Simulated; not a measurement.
# TlFe2S2: single points about a listed cell, part 2 of 2

A set of self-consistent runs on TlFe2S2 under distortions that keep the symmetry, to map its energy surface near the listed cell.

DFT PBEsol, scalar-relativistic, plane waves, PAW. Earlier steps stand in the parts before.

## (3) Changing settings: dispersion d3bj

File input.yaml:

```yaml
crystal:
  lattice:
    - [-1.813012, 1.813012, 7.264464]
    - [1.813012, -1.813012, 7.264464]
    - [1.813012, 1.813012, -7.264464]
  atoms:
    - { symbol: Tl, position: [0.0, 0.0, 0.0] }
    - { symbol: Fe, position: [0.75, 0.25, 0.5], spin: 4.0 }
    - { symbol: Fe, position: [0.25, 0.75, 0.5], spin: 4.0 }
    - { symbol: S, position: [0.647283, 0.647283, 0.0] }
    - { symbol: S, position: [0.352717, 0.352717, 0.0] }
basis:
  ecutwfc: 420
kpoints:
  mp_grid: { grid: [14, 14, 14] }
hamiltonian:
  xc: pbesol
  dispersion: d3bj
scf:
  occupations: { method: gaussian, width: 0.1 }
output:
  forces: true
  eigenvalues: true
  stress: true
magnetization:
  spin_polarized: true
```

Run with:

```sh
> dft run input.yaml --threads 1 --pin off --max-ram 2560MiB --backend cpu --events-out ev --progress --plain --runs-dir out
```

The log of the run:

```text
Warning: RAYON_NUM_THREADS=1 ignored (pool sized by the plan → 1); use --threads N
basis.fft_grid_basis auto: the FFT boxes are laid along the combinations [[1, 0, 1], [0, 1, 1], [0, 0, 1]] of the cell's own vectors, 3.626, 3.626 and 7.704 Å long. The dense box has 25×25×54 points. Along the cell's own vectors, as sized, it would have 54×54×54, 4.67 times as many. Of the 16 symmetry operations that the crystal satisfies within crystal.symmetry.tolerance (time reversal apart; of a slab, those that keep its plane) the dense box along the cell's own vectors carries 16, and the one as laid loses 12 of those. basis.fft_grid_basis: typed keeps the cell's own vectors: state it where this run's energies or levels are differenced outside the engine with another run's, or held beside a run that keeps those vectors.
Engine: dft, x86_64-unknown-linux-gnu
Pseudopotentials: kind: paw
Pseudopotential: Tl, paw, valence charge 13, recommended cutoff 420 eV (normal), Tl.paw
Pseudopotential: Fe, paw, valence charge 16, recommended cutoff 420 eV (normal), Fe.paw
Pseudopotential: S, paw, valence charge 6, recommended cutoff 420 eV (normal), S.paw
Functional definition: PBEsol
  exchange = pbesol_x
  correlation = pbesol_c
Crystal: 5 atoms, lattice volume = 95.514 Å³
Basis set: ecut = 420 eV, 1877 PW (Γ), FFT grids on a1+a3, a2+a3, a3, exchange–correlation on 50×50×108 points (8 copies of the dense FFT grid, shifted against one another)
Bands: 39, of which v1, the nominal top of the filled ones, is band 29 counted from 1 (28 counted from 0)
Symmetry: 16 space group operations
Space group: I4/mmm (ITA 139), of the structure as read, at distance tolerance 4.6e-5 Å
Magnetic group: BNS 139.531 (UNI 1191), of the structure as read, at distance tolerance 4.6e-5 Å
k-points: 244 of 2744
Non-local potential: Tl, projectors of the file, l = 0: 2, l = 1: 2, l = 2: 2, l = 3: 1
Non-local potential: Fe, projectors of the file, l = 0: 3, l = 1: 2, l = 2: 3, l = 3: 1
Non-local potential: S, projectors of the file, l = 0: 2, l = 1: 2, l = 2: 2
PAW form: soft (Blöchl's): semilocal exchange-correlation on the pseudo side does not see the compensation charge
PAW frozen core: Tl, regenerated for the run's functional, and the local potential with it (the file was generated under x = pbe(κ = 0.804, μ = 0.2195149727645171), c = pbe(β = 0.06672455060314922))
PAW frozen core: Fe, regenerated for the run's functional, and the local potential with it (the file was generated under x = pbe(κ = 0.804, μ = 0.2195149727645171), c = pbe(β = 0.06672455060314922))
PAW frozen core: S, regenerated for the run's functional, and the local potential with it (the file was generated under x = pbe(κ = 0.804, μ = 0.2195149727645171), c = pbe(β = 0.06672455060314922))
PAW one-centre angular grid: Tl, 590 points (default); XC on 64 Gauss nodes
PAW one-centre angular grid: Fe, 590 points (default); XC on 64 Gauss nodes
PAW one-centre angular grid: S, 110 points (default); XC on 64 Gauss nodes
Initial density: superposition of atomic densities (chi_scale 0.1, normalization cell, long waves kept (reshape's long-wave potential 0.36 eV rms))
Starting moments: Σ|m| = 8 μB on 2 of 5 sites
Initial wavefunctions: pseudopotential atomic-orbital guess
Functional: x = pbesol(κ = 0.804, μ = 0.12345679012345678), c = pbesol(β = 0.046)
iter 1 solved again at ethr=2.36e-3 eV; its pass at ethr=3.10e-3 eV (dr2=1.34e0 eV) is discarded
SCF iter   1: F=—  HF=-21965.171285 eV  |F-HF|=—  |Δ(HF+E_count)|=         —  Δρ=5.17e-2 (↑5.17e-2 ↓4.19e-2)  dr2=1.35e0  dr2_m=1.69e0  M=5.986 μB ∫|m|=6.113 μB  β_m=0.30  ethr=2.36e-3  ⟨swp⟩=1.0  Hψ=97181  notcnv=0
Mixer restart at iter 1: flushing history
preconditioner: auto → Kerker (q_TF=auto, 2.503 Å⁻¹)  [metal: Δε(μ)=0.008 eV  Ē_g=10.195 eV  σ=0.100 eV  W_gap=0.05  n_scr=24 (ndim 8)  ℏωp=24.3 eV  f_vac=0.000  D(μ)=2.39/eV (n_scr^D=12)]
spin=Collinear: Kerker preconditioning applied to the charge; magnetization (m = ρ↑ − ρ↓) channel mixes plain (no charge-response kernel on spin).
SCF iter   2: F=—  HF=-21965.195279 eV  |F-HF|=—  |Δ(HF+E_count)|=   2.40e-2  Δρ=3.62e-2 (↑3.28e-2 ↓3.62e-2)  dr2=6.34e-1  dr2_m=9.30e-1  M=5.925 μB ∫|m|=6.043 μB  β_m=0.65  ethr=2.36e-3  ⟨swp⟩=1.6  Hψ=21645  notcnv=0
SCF iter   3: F=—  HF=-21966.227521 eV  |F-HF|=—  |Δ(HF+E_count)|=    1.03e0  Δρ=1.99e-2 (↑1.99e-2 ↓7.37e-3)  dr2=1.85e-1  dr2_m=1.16e-1  M=5.674 μB ∫|m|=5.792 μB  β_m=0.63  ethr=1.11e-3  ⟨swp⟩=3.2  Hψ=41884  notcnv=0  defer=1108
SCF iter   4: F=—  HF=-21966.118311 eV  |F-HF|=—  |Δ(HF+E_count)|=   1.09e-1  Δρ=6.82e-3 (↑2.87e-3 ↓6.82e-3)  dr2=1.90e-1  dr2_m=5.06e-3  M=5.606 μB ∫|m|=5.718 μB  β_m=0.69  ethr=3.25e-4  ⟨swp⟩=2.0  Hψ=37497  notcnv=0  defer=1639
SCF iter   5: F=—  HF=-21966.084349 eV  |F-HF|=—  |Δ(HF+E_count)|=   3.40e-2  Δρ=4.06e-3 (↑1.59e-3 ↓4.06e-3)  dr2=1.49e-2  dr2_m=4.77e-3  M=5.657 μB ∫|m|=5.768 μB  β_m=0.85  ethr=3.25e-4  ⟨swp⟩=2.0  Hψ=26554  notcnv=0  defer=1642
SCF iter   6: F=—  HF=-21966.090106 eV  |F-HF|=—  |Δ(HF+E_count)|=   5.76e-3  Δρ=1.24e-3 (↑6.45e-4 ↓1.24e-3)  dr2=2.55e-3  dr2_m=4.36e-4  M=5.674 μB ∫|m|=5.788 μB  β_m=0.92  ethr=2.61e-5  ⟨swp⟩=2.0  Hψ=27740  notcnv=0  defer=1632
SCF iter   7: F=—  HF=-21966.090674 eV  |F-HF|=—  |Δ(HF+E_count)|=   5.68e-4  Δρ=4.68e-4 (↑4.68e-4 ↓2.00e-4)  dr2=4.62e-4  dr2_m=6.86e-5  M=5.688 μB ∫|m|=5.803 μB  β_m=0.96  ethr=4.48e-6  ⟨swp⟩=2.2  Hψ=26337  notcnv=0  defer=1633
SCF iter   8: F=—  HF=-21966.090614 eV  |F-HF|=—  |Δ(HF+E_count)|=   6.00e-5  Δρ=8.33e-5 (↑7.98e-5 ↓8.33e-5)  dr2=5.23e-5  dr2_m=5.00e-8  M=5.691 μB ∫|m|=5.806 μB  β_m=0.98  ethr=8.11e-7  ⟨swp⟩=1.8  Hψ=23291  notcnv=0  defer=1634
SCF iter   9: F=—  HF=-21966.090610 eV  |F-HF|=—  |Δ(HF+E_count)|=   4.12e-6  Δρ=1.73e-5 (↑1.73e-5 ↓1.33e-5)  dr2=1.10e-6  dr2_m=3.00e-8  M=5.692 μB ∫|m|=5.807 μB  β_m=0.99  ethr=9.17e-8  ⟨swp⟩=2.1  Hψ=21936  notcnv=0  defer=1634
SCF iter  10: F=—  HF=-21966.090610 eV  |F-HF|=—  |Δ(HF+E_count)|=   7.14e-8  Δρ=5.32e-6 (↑4.29e-6 ↓5.32e-6)  dr2=1.26e-7  dr2_m=1.92e-9  M=5.692 μB ∫|m|=5.807 μB  β_m=1.00  ethr=1.93e-9  ⟨swp⟩=2.2  Hψ=25340  notcnv=0  defer=1634
SCF iter  11: F=-21966.090609 eV  HF=-21966.090610 eV  |F-HF|=3.08e-8  |Δ(HF+E_count)|=   5.41e-9  Δρ=4.27e-6 (↑1.60e-6 ↓4.27e-6)  dr2=4.42e-8  dr2_m=4.31e-9  M=5.692 μB ∫|m|=5.807 μB  ethr=1.75e-10  ⟨swp⟩=7.1  Hψ=79879  notcnv=0
SCF 1 converged in 11 iterations: F = -21966.090609 eV  dr2 = 4.42e-8
SCF converged after 11 iterations
Magnetization: 5.6920 μB (31.3460 up, 25.6540 down)
Absolute magnetization: 5.8081 μB (∫|ρ↑−ρ↓|, with the PAW one-centre terms)
Spin contamination: 0.1079 ħ² per cell (⟨S²⟩ above its minimum at these occupations)
Per-site moments (μB) at R_I (Å): [(0.057960976190027276, 1.3775921171991798), (2.589360066769434, 0.96864402481662), (2.589360066769434, 0.96864402481662), (0.057392072555440786, 0.96864402481662), (0.057392072555441376, 0.9686440248166203)]
Free energy (F): -21966.090609 eV
Harris-Foulkes:  -21966.090610 eV  (|F-HF|=3.08e-8)
Internal energy: -21966.077724 eV  (E = F + TS)
E sigma→0 (E₀):  -21966.084167 eV
Entropy (-TS):   -0.012885 eV (-2.577 meV/atom)
Fermi energy:    10.206327 eV
--- Per-component energies (eV) ---
  E_band       = -656.762275
  E_kinetic    = 1241.989975
  E_local      = -8865.019508  (includes V_loc(G=0)·N_el)
  E_nonlocal   = 825.543804
  E_hartree    = 3819.437511
  E_xc         = -652.790632
  E_vxc        = -616.352582  (∫ρ·V_xc dr)
  E_paw        = -13858.249761  (= ΣΔE_a)
  E_vpaw       = -881.821008  (= ΣTr[D̂ρ^β])
  E_aug_tail   = 0.001695  (compensation charges beyond the density's cutoff)
  E_ewald      = -4476.098116
  E_disp       = -1.413260  (pairwise vdW)
  E_core_change = 0.520567  (= ΣΔE_core)
  E_smearing   = -0.012885  (= −TS)
  E_closure    = 0.000000  (closes the sum)
  Σ components = -21966.090609   (vs F -21966.090609, Δ=0.00e0)
--- Forces (eV/Å), atoms counted from 1 ---
  atom   1  Tl     0.00000000     0.00000000    -0.00000000
  atom   2  Fe     0.00000000    -0.00000000     0.00000000
  atom   3  Fe     0.00000000    -0.00000000     0.00000000
  atom   4  S      0.00000000     0.00000000     0.34845207
  atom   5  S      0.00000000     0.00000000    -0.34845207
  max |Σ_I F_I| component: 1.11e-16 eV/Å
--- Stress (GPa, compression-positive) ---
       -7.274849       0.000000       0.000000
        0.000000      -7.274849      -0.000000
       -0.000000       0.000000      -6.763763
  P = ⅓ Tr σ = -7.1045 GPa (-71.045 kbar)
--- Band table (eV; the first three rows and the last of 488) ---
  k-point 0 ↑: bands = ["-78.0460", "-78.0050", "-44.3233", "-44.3233", "-44.2156", "-44.1759", "-44.1551", "-44.1551", "-4.2450", "-3.4041", "-1.5071", "-1.3202", "-1.1609", "-1.1609", "-1.1173", "2.2225", "4.4086", "5.2653", "5.2653", "5.4760", "6.3184", "6.6355", "6.6355", "8.1330", "8.2800", "8.6940", "9.0072", "9.0072", "9.0233", "9.7831", "10.4519", "10.4519", "12.3966", "13.8970", "15.4407", "15.7926", "16.0471", "16.0471", "17.0052"]
  k-point 1 ↑: bands = ["-78.0450", "-78.0060", "-44.3245", "-44.3143", "-44.2146", "-44.1768", "-44.1646", "-44.1543", "-4.1857", "-3.3856", "-1.4852", "-1.3071", "-1.1676", "-1.1573", "-1.1289", "2.3227", "4.4645", "4.9937", "5.2920", "5.6952", "6.3772", "6.4742", "6.5513", "8.1205", "8.1716", "8.6271", "8.6326", "8.9086", "9.2862", "9.7981", "10.2604", "10.5897", "12.6840", "13.8207", "15.3144", "15.6270", "15.9793", "16.0640", "16.1526"]
  k-point 2 ↑: bands = ["-78.0421", "-78.0088", "-44.3276", "-44.2888", "-44.2117", "-44.1913", "-44.1795", "-44.1520", "-4.0175", "-3.3319", "-1.4224", "-1.2733", "-1.1865", "-1.1614", "-1.1516", "2.6157", "4.6291", "4.6393", "5.3620", "5.9432", "6.0538", "6.3609", "6.5341", "7.9341", "8.0905", "8.1045", "8.4715", "8.6364", "9.5514", "9.8094", "9.8387", "10.8031", "13.2073", "13.5384", "14.6080", "15.3814", "15.5249", "16.2605", "16.8923"]
  k-point 243 ↓: bands = ["-75.0512", "-75.0060", "-41.3817", "-41.3817", "-41.3419", "-41.2962", "-41.1910", "-41.1910", "-4.0001", "-3.4035", "-1.4818", "-1.3042", "-1.1444", "-1.1444", "-1.1010", "2.7820", "4.4388", "6.3926", "6.3926", "6.8480", "7.0447", "7.0447", "8.1867", "9.8575", "10.2773", "10.2912", "11.3119", "11.3266", "11.3266", "11.7807", "12.2542", "12.2829", "12.2829", "15.2833", "15.2833", "15.6881", "15.9654", "16.5030", "16.9201"]
```

It took 94 s on 1 thread of an x86-64 CPU, shared host; peak memory 1.4 GiB.

| run | ending | energy change | pressure (GPa) | gap (eV) | abs. moment (μB) | force (eV/Å) | cycles | time |
| --- | --- | --- | --- | --- | --- | --- | --- | --- |
| step 2 | converged | 0 | -4.7 | 0.00 | 5.81 | 0.34 | 11 | 2.1 min |
| variant | converged | -282.7 meV/atom (offset of the dispersion model) | -7.1 | 0.00 | 5.81 | 0.35 | 11 | 94 s |

Changing the dispersion term moves the energy by -282.7 meV/atom, and the pressure goes from -4.7 to -7.1 GPa. The dispersion term adds attraction between atoms and pulls the pressure down.

## (4) A change within the space group

The change: strain xx, yy, zz, yz, xz, xy = -5.0, -5.0, -2.0, +0.0, +0.0, +0.0 %; atoms moved by 0.10 Å root mean square, at most 0.16 Å.

File input.yaml:

```yaml
crystal:
  lattice:
    - [-1.7230684747, 1.7230684747, 7.122007861]
    - [1.7230684747, -1.7230684747, 7.122007861]
    - [1.7230684747, 1.7230684747, -7.122007861]
  atoms:
    - { symbol: Tl, position: [0.0, 0.0, 0.0] }
    - { symbol: Fe, position: [0.75, 0.25, 0.5], spin: 2.85 }
    - { symbol: Fe, position: [0.25, 0.75, 0.5], spin: 2.85 }
    - { symbol: S, position: [0.6364003056, 0.6364003056, 0.0] }
    - { symbol: S, position: [0.3635996944, 0.3635996944, 0.0] }
basis:
  ecutwfc: 420
kpoints:
  mp_grid: { grid: [14, 14, 14] }
hamiltonian:
  xc: pbesol
scf:
  occupations: { method: gaussian, width: 0.1 }
output:
  forces: true
  stress: true
  eigenvalues: true
  populations: true
magnetization:
  spin_polarized: true
```

Run with:

```sh
> dft run input.yaml --threads 1 --pin off --max-ram 2560MiB --backend cpu --events-out ev --progress --plain --runs-dir out
```

The log of the run (excerpt; [...] marks lines left out):

```text
Warning: RAYON_NUM_THREADS=1 ignored (pool sized by the plan → 1); use --threads N
[...]
[... 5 set-up lines as earlier in the session ...]
[...]
Crystal: 5 atoms, lattice volume = 84.580 Å³
Basis set: ecut = 420 eV, 1639 PW (Γ), FFT grids on a1+a3, a2+a3, a3, exchange–correlation on 48×48×108 points (8 copies of the dense FFT grid, shifted against one another)
Bands: 38, of which v1, the nominal top of the filled ones, is band 29 counted from 1 (28 counted from 0)
[... 1 set-up line as earlier in the session ...]
Space group: I4/mmm (ITA 139), of the structure as read, at distance tolerance 4.4e-5 Å
[...]
Free energy (F): -21964.570957 eV
[...]
E sigma→0 (E₀):  -21964.563328 eV
Entropy (-TS):   -0.015257 eV (-3.051 meV/atom)
Fermi energy:    11.990034 eV
[...]
--- Forces (eV/Å), atoms counted from 1 ---
  atom   1  Tl     0.00000000    -0.00000000    -0.00000000
  atom   2  Fe    -0.00000000    -0.00000000    -0.00000000
  atom   3  Fe     0.00000000    -0.00000000     0.00000000
  atom   4  S      0.00000000     0.00000000     1.10629645
  atom   5  S     -0.00000000    -0.00000000    -1.10629645
[...]
--- Stress (GPa, compression-positive) ---
        3.507439       0.000000      -0.000000
        0.000000       3.507439      -0.000000
       -0.000000      -0.000000      -3.263344
  P = ⅓ Tr σ = 1.2505 GPa (12.505 kbar)
--- Band table (eV; the first three rows and the last of 488) ---
[...]
--- Löwdin populations: 5 sites ---
  site symbol       q [e]    m [muB]
     0     Tl     12.9380     0.1268
     1     Fe     15.4610     2.6246
     2     Fe     15.4610     2.6246
     3      S      6.2892     0.1867
     4      S      6.2892     0.1867
  spilling = 0.009851 (of n_electrons = 57.000000)
```

Wall time 1.8 min (1 thread of an x86-64 CPU, shared host); peak memory 1.2 GiB.

By site:

| atom | moment in the atom's sphere (μB) | Löwdin electrons |
| --- | --- | --- |
| Tl1 | 0.06 | 12.94 |
| Fe2 | 2.58 | 15.46 |
| Fe3 | 2.58 | 15.46 |
| S4 | 0.08 | 6.29 |
| S5 | 0.08 | 6.29 |

The Löwdin counts miss 0.56 of the 57 electrons, which the atomic orbitals do not span, so they are no charges.

## (5) A distortion that keeps the symmetry

Against the listed cell: strain xx, yy, zz, yz, xz, xy = +2.1, +2.1, -3.9, +0.0, +0.0, +0.0 %; atoms moved by 0.15 Å root mean square, at most 0.24 Å.

File input.yaml:

```yaml
crystal:
  lattice:
    - [-1.8505594785, 1.8505594785, 6.9790432094]
    - [1.8505594785, -1.8505594785, 6.9790432094]
    - [1.8505594785, 1.8505594785, -6.9790432094]
  atoms:
    - { symbol: Tl, position: [0.0, 0.0, 0.0] }
    - { symbol: Fe, position: [0.75, 0.25, 0.5], spin: 2.85 }
    - { symbol: Fe, position: [0.25, 0.75, 0.5], spin: 2.85 }
    - { symbol: S, position: [0.6309589584, 0.6309589584, 0.0] }
    - { symbol: S, position: [0.3690410416, 0.3690410416, 0.0] }
basis:
  ecutwfc: 420
kpoints:
  mp_grid: { grid: [14, 14, 14] }
hamiltonian:
  xc: pbesol
scf:
  occupations: { method: gaussian, width: 0.1 }
output:
  forces: true
  stress: true
  eigenvalues: true
  populations: true
magnetization:
  spin_polarized: true
```

Run with:

```sh
> dft run input.yaml --threads 1 --pin off --max-ram 2560MiB --backend cpu --events-out ev --progress --plain --runs-dir out
```

The log of the run (excerpt; [...] marks lines left out):

```text
Warning: RAYON_NUM_THREADS=1 ignored (pool sized by the plan → 1); use --threads N
[...]
[... 5 set-up lines as earlier in the session ...]
[...]
Crystal: 5 atoms, lattice volume = 95.601 Å³
Basis set: ecut = 420 eV, 1883 PW (Γ), FFT grids on a1+a3, a2+a3, a3, exchange–correlation on 50×50×100 points (8 copies of the dense FFT grid, shifted against one another)
Bands: 38, of which v1, the nominal top of the filled ones, is band 29 counted from 1 (28 counted from 0)
[... 2 set-up lines as earlier in the session ...]
[...]
Free energy (F): -21964.156041 eV
[...]
E sigma→0 (E₀):  -21964.147735 eV
Entropy (-TS):   -0.016613 eV (-3.323 meV/atom)
Fermi energy:    9.823669 eV
[...]
--- Forces (eV/Å), atoms counted from 1 ---
  atom   1  Tl     0.00000000     0.00000000     0.00000000
  atom   2  Fe     0.00000000     0.00000000     0.00000000
  atom   3  Fe     0.00000000     0.00000000     0.00000000
  atom   4  S      0.00000000    -0.00000000     1.81456100
  atom   5  S     -0.00000000    -0.00000000    -1.81456100
[...]
--- Stress (GPa, compression-positive) ---
       -8.117773      -0.000000       0.000000
       -0.000000      -8.117773       0.000000
       -0.000000      -0.000000      -8.927170
  P = ⅓ Tr σ = -8.3876 GPa (-83.876 kbar)
--- Band table (eV; the first three rows and the last of 488) ---
[...]
--- Löwdin populations: 5 sites ---
  site symbol       q [e]    m [muB]
     0     Tl     12.9368     0.0417
     1     Fe     15.3667     2.9483
     2     Fe     15.3667     2.9483
     3      S      6.4048     0.1940
     4      S      6.4048     0.1940
  spilling = 0.009129 (of n_electrons = 57.000000)
```

Wall time 1.9 min (1 thread of an x86-64 CPU, shared host); peak memory 1.3 GiB.

By site:

| atom | moment in the atom's sphere (μB) | Löwdin electrons |
| --- | --- | --- |
| Tl1 | 0.02 | 12.94 |
| Fe2 | 2.91 | 15.37 |
| Fe3 | 2.91 | 15.37 |
| S4 | 0.09 | 6.40 |
| S5 | 0.09 | 6.40 |

The Löwdin counts miss 0.52 of the 57 electrons, which the atomic orbitals do not span, so they are no charges.

## (6) Summary of results

What follows sums up all 2 parts.

| step | case | energy (meV/atom) | pressure (GPa) | largest force (eV/Å) | gap on the mesh (eV) |
| --- | --- | --- | --- | --- | --- |
|  | listed cell | 0 | -4.7 | 0.34 | 0.00 |
| 4 | a change within the space group | +21.5 | 1.3 | 1.11 | 0.00 |
| 5 | a distortion that keeps the symmetry | +104.6 | -8.4 | 1.81 | 0.00 |

Energies are counted from the listed cell, with the smearing taken to zero. A gap of 0.00 means none on the mesh at this level.

In words: The listed cell carries -4.7 GPa and forces up to 0.34 eV/Å at this level, so it is not this functional's equilibrium. No comparable point lies below the listed cell. The costliest is step 5, at 105 meV/atom. Among the distorted cells of the listed formula and level the largest force, 1.81 eV/Å, comes in step 5, shared by 2 atoms. The distorted cells of the listed formula and level show no gap on the mesh. Spin-orbit coupling is left out for Tl.
